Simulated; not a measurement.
# CdAg (Pm-3m): spin response to a magnetic field from a Python script

Aim: the spin response to a magnetic field, for CdAg (Pm-3m), run from a script.

Computed with the Python package of the program. Level of theory: DFT r2SCAN+D3(BJ), plane waves, PAW.

## 1. The structure

It takes space group Pm-3m (No. 221, cubic). Conventional cell: a = 3.330 Å, b = 3.330 Å, c = 3.330 Å, α = 90.00°, β = 90.00°, γ = 90.00°. Cd (site symmetry m-3m) is surrounded by 8 Ag at 2.88 Å. Around Ag (site symmetry m-3m) lie 8 Cd at 2.88 Å.

No structure file is read: the coordinates are typed or built in the script.

## 2. Script

Input file cdag_zeeman.py:

```python
# -*- coding: utf-8 -*-
"""Spin moment of CdAg in a magnetic field."""

import dft as az
import numpy as np
import pandas as pd

lattice = az.Lattice.of(
    (3.33, 0.0, 0.0),
    (0.0, 3.33, 0.0),
    (0.0, 0.0, 3.33),
)
sites = [
    ("Cd", (0.5, 0.5, 0.5)),
    ("Ag", (0.0, 0.0, 0.0)),
]
xtal = az.Crystal(lattice=lattice)
for symbol, position in sites:
    xtal = xtal.atom(symbol, position)

calculation = (
    xtal.calculation()
    .functional(az.Functional.R2SCAN, dispersion="d3bj")
    .basis(21 * az.Ha)
    .kpoints(7)
    .occupations("cold", width=0.15)
    .spin("collinear")
)
# the field acts on the spins alone; such large fields lift the response over the noise
rows = []
for tesla in [-200, 0, 200]:
    summary = (calculation.magnetic_field(tesla) if tesla else calculation).run().report
    rows.append((tesla, summary["magnetization_mub"], summary["free_energy_ev"], summary["components"].get("e_zeeman", 0.0)))
print(pd.DataFrame(rows, columns=["B (T)", "moment muB", "F eV", "Zeeman term eV"]).round(4).to_string(index=False))
slope = np.polyfit([row[0] for row in rows], [row[1] for row in rows], 1)[0]
print(f"dM/dB = {1000 * slope:.4f} muB per 1000 T per cell")
```

## 3. What the engine is handed

The engine receives this input (first run):

```yaml
crystal:
  lattice:
    - [3.33, 0.0, 0.0]
    - [0.0, 3.33, 0.0]
    - [0.0, 0.0, 3.33]
  atoms:
    - { symbol: Cd, position: [0.5, 0.5, 0.5] }
    - { symbol: Ag, position: [0.0, 0.0, 0.0] }
basis:
  ecutwfc: 571.4391111657479
kpoints:
  mp_grid:
    grid: [7, 7, 7]
hamiltonian:
  xc: r2scan
  dispersion: d3bj
magnetization:
  spin_polarized: true
  magnetic_field: -200.0
scf:
  occupations:
    method: cold
    width: 0.15
```

## 4. The run

Command:

```
python cdag_zeeman.py
```

The program printed:

```text
DeckWarning: the engine holds no damping parameters fitted to this dispersion correction and functional, so the run takes those fitted to r2scan beside the three-body term, which d3bj leaves out (hamiltonian.dispersion, under Limitations)
RunWarning: this spin-polarised run has no starting moment large enough to seed its density, so its SCF can try parallel moments of its own, which can die out, and starts no order whose moments cancel. Behind that start scf.lower_state_search: light tries no other order and makes no probe for moments, and off searches nothing, so another order or size of moments can lie lower. To look for one, give starting moments (crystal.atoms[].spin, magnetization.per_species, magnetization.initial_magnetization; a zero starts none), or type standard, which sets out from equal channels.
 B (T)  moment muB        F eV  Zeeman term eV
  -200      -0.013 -15872.7725         -0.0002
     0       0.000 -15872.7724          0.0000
   200       0.013 -15872.7725         -0.0002
dM/dB = 0.0649 muB per 1000 T per cell
```

(Warnings from the package without file and line.)

Wall time 29 s (1 thread of Intel Xeon Platinum 8259CL at 2.50GHz (Skylake/Cascade Lake), shared host); peak memory 0.53 GiB.

## 5. Inputs of later runs

The engine's inputs for the other runs:

Run 2, against run 1:

```diff
@@ -19 +18,0 @@
-  magnetic_field: -200.0
```

Run 3, against run 1:

```diff
@@ -19 +19 @@
-  magnetic_field: -200.0
+  magnetic_field: 200.0
```

## 6. The runs side by side

One row for each of the 3 runs:

```tsv
run	field (T)	energy from run 3 (meV/atom)	moment (μB/cell)	SCF cycles	CPU time (s)
1	-200.0	0.00	-0.01	18	9.9
2	0.0	0.04	0.00	11	4.7
3	200.0	0.00	0.01	19	11
```

Energies are free energies F = E - TS of the smeared occupations. 

## 7. Outcome

```
       quantity                          value
          dM/dB  0.0649 μB per 1000 T per cell
  runs compared                              3
range of energy                  0.04 meV/atom
```

What this shows: All 3 runs converged, in 11 to 19 cycles. Notes:
- Absolute energies stand on the zero of these potentials, so only differences at equal settings mean something. A total without «per atom» is that of the cell as typed.
- Dispersion corrections can be several per cent off in the lattices and pressures of metals.
- The mesh is modest for a metal, so energies are good to some meV an atom at best, and derived values to several per cent.
- r2SCAN tends to overestimate the moments of itinerant magnets.
- The starting cell is as deposited in a crystallographic database.
- Orbital magnetism is left out. The response of a metal hangs strongly on mesh and smearing, and a straight-line fit holds only where the moment is linear in the field.
